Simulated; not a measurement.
# Nd2Hf2F: from a guess to a relaxed structure

The task: take a trial cell of Nd2Hf2F to zero force and stress.

Program: an electronic-structure code. Level of theory: DFT PBE, scalar-relativistic, plane waves, PAW; 4f electrons in the core of a trivalent norm-conserving potential. These are calculated values, not measurements.

1 further run of the same task is left out (it didn't finish).

**1. The system as given**

The structure is tetragonal, space group P4/mmm (No. 123). Conventional cell: a = 4.421 Å, b = 4.421 Å, c = 6.071 Å, α = 90.00°, β = 90.00°, γ = 90.00°. Nd (site symmetry mmm) has 4 Hf at 2.88 Å and 4 Nd at 3.13 Å and 4 F at 3.76 Å in its first shell of neighbours. Hf (site symmetry 4mm) has 1 Hf at 2.39 Å and 4 Nd at 2.88 Å and 4 F at 3.35 Å in its first shell of neighbours. F (site symmetry 4/mmm) has 8 Hf at 3.35 Å and 8 Nd at 3.76 Å in its first shell of neighbours.

Structure file:

```cif
data_structure
_symmetry_space_group_name_H-M 'P 1'
_symmetry_Int_Tables_number 1
_cell_length_a 4.4214
_cell_length_b 4.4214
_cell_length_c 6.0707
_cell_angle_alpha 90.000
_cell_angle_beta 90.000
_cell_angle_gamma 90.000
_cell_volume 118.67
loop_
_atom_site_label
_atom_site_type_symbol
_atom_site_fract_x
_atom_site_fract_y
_atom_site_fract_z
_atom_site_occupancy
Nd1 Nd 0.50000 0.00000 0.50000 1
Nd2 Nd 0.00000 0.50000 0.50000 1
Hf1 Hf 0.50000 0.50000 0.80279 1
Hf2 Hf 0.50000 0.50000 0.19721 1
F1 F 0.00000 0.00000 0.00000 1
```

Recipe of the guess: species swapped into a database cell of CeMg2Si2 (P4/mmm, No. 123), with F on the Ce sites, Nd on the Mg sites and Hf on the Si sites. Its size is a rough estimate.

**2. Probe: one point on a coarse mesh**

Contents of input.yaml:

```yaml
crystal:
  lattice:
    - [4.42138561, 0.0, 0.0]
    - [0.0, 4.42138561, 0.0]
    - [0.0, 0.0, 6.07067572]
  atoms:
    - { symbol: Nd, position: [0.5, 0.0, 0.5] }
    - { symbol: Nd, position: [0.0, 0.5, 0.5] }
    - { symbol: Hf, position: [0.5, 0.5, 0.80279011] }
    - { symbol: Hf, position: [0.5, 0.5, 0.19720989] }
    - { symbol: F, position: [0.0, 0.0, 0.0] }
basis:
  ecutwfc: 660
kpoints:
  mp_grid: { grid: [4, 4, 4] }
hamiltonian:
  xc: pbe
  pseudopotentials:
    kind: paw
    paw: { Nd: "pseudopotentials/pbe/nc/lanthanide_3plus/Nd.nc.paw" }
scf:
  occupations: { method: gaussian, width: 0.1 }
  lower_state_search: "off"
output:
  forces: true
  stress: true
  eigenvalues: true
```

Command:

```
> dft run input.yaml --threads 1 --pin off --max-ram 2560MiB --backend cpu --events-out ev --progress --plain --runs-dir out
```

The program printed (excerpt; [...] marks lines left out):

```text
Warning: RAYON_NUM_THREADS=1 ignored (pool sized by the plan → 1); use --threads N
Nd: read from a norm-conserving record beside PAW files; such a site has no one-centre terms, and under a hybrid no exact exchange with its core (scaled_semilocal), whatever hamiltonian.pseudopotentials.frozen_core_exchange says
[...]
Pseudopotentials: kind: paw
Pseudopotential: Nd, nc, valence charge 11, recommended cutoff 653.07327 eV (normal), <dir>
Pseudopotential: Hf, paw, valence charge 26, recommended cutoff 420 eV (normal), Hf.paw
Pseudopotential: F, paw, valence charge 7, recommended cutoff 420 eV (normal), F.paw
Functional definition: PBE
[...]
Crystal: 5 atoms, lattice volume = 118.674 Å³
[...]
SCF converged after 14 iterations
Free energy (F): -34322.316441 eV
[...]
E sigma→0 (E₀):  -34322.307592 eV
Entropy (-TS):   -0.017698 eV (-3.540 meV/atom)
Fermi energy:    13.703898 eV
[...]
--- Forces (eV/Å), atoms counted from 1 ---
  atom   1  Nd     0.00000000    -0.00000000     0.00000000
  atom   2  Nd     0.00000000     0.00000000     0.00000000
  atom   3  Hf     0.00000000     0.00000000    -0.55014334
  atom   4  Hf     0.00000000     0.00000000     0.55014334
  atom   5  F     -0.00000000     0.00000000     0.00000000
[...]
--- Stress (GPa, compression-positive) ---
        8.988564       0.000000       0.000000
        0.000000       8.988564       0.000000
        0.000000       0.000000      18.689114
  P = ⅓ Tr σ = 12.2221 GPa (122.221 kbar)
--- Band table (eV; the first three rows and the last of 18) ---
[...]
```

Wall time 21 s (1 thread of Intel Xeon at 2.70GHz, shared host); peak memory 0.52 GiB.

The probe gives pressure 12.2 GPa, largest force 0.55 eV/Å, gap on this mesh none (metal). A guess like this is first relaxed loosely on the coarse mesh.

(Part 1 of 4 ends here.)
